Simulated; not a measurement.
Write the native input for the program that does the following.

* Task: density of states
* Functional: PBEsol
* Dispersion: D3(BJ)
* Potentials or basis: all-electron LAPW, scalar-relativistic
* Cutoff: 254 eV (chosen from the basis error)
* Basis error allowed: 0.001 eV/atom
* k mesh: 10 × 10 × 10
* Occupations: methfessel-paxton, width 0.2 eV
* Spin: no spin polarisation

The system is InPt.

```xyz
2
Lattice="1.5824 0.9136 4.3286 -1.5824 0.9136 4.3286 0.0000 -1.8272 4.3286" Properties=species:S:1:pos:R:3 pbc="T T T"
Pt    0.0000    0.0000    0.0000
In    0.0000    0.0000    6.4930
```

The cell comes from a database or a generator and needn't be the stable form of this composition.

The input as run:

input.yaml

```yaml
crystal:
  lattice:
    - [1.5824430615, 0.9136239275, 4.3286344515]
    - [-1.5824430615, 0.9136239275, 4.3286344515]
    - [0.0, -1.8272478551, 4.3286344515]
  atoms:
    - { symbol: Pt, position: [0.0, 0.0, 0.0] }
    - { symbol: In, position: [0.5, 0.5, 0.5] }
kpoints:
  mp_grid: { grid: [10, 10, 10] }
scf:
  occupations: { method: methfessel_paxton, width: 0.2 }
hamiltonian:
  xc: pbesol
  dispersion: d3bj
  pseudopotentials: { kind: all_electron, lapw: { basis_error: 0.001 } }
output:
  forces: true
  stress: true
  eigenvalues: true
  dos: { projected: false, de: 0.2, e_range: [-10, 10] }
```

Potentials or basis: all-electron LAPW, scalar-relativistic.

Launch:

```sh
$ dft run input.yaml --threads 1 --pin off --max-ram 3072MiB --backend cpu --events-out ev --progress --plain --runs-dir out
```

Results of the run:

The pressure is -11.6 GPa. The band gap on the k mesh is none (metal or under the smearing width).

Caveat: pairwise dispersion overbinds metals, which lowers pressure and volume.

It took 47 s on 1 thread of Arm Neoverse V1, with other jobs on the host, peak memory 0.57 GiB.
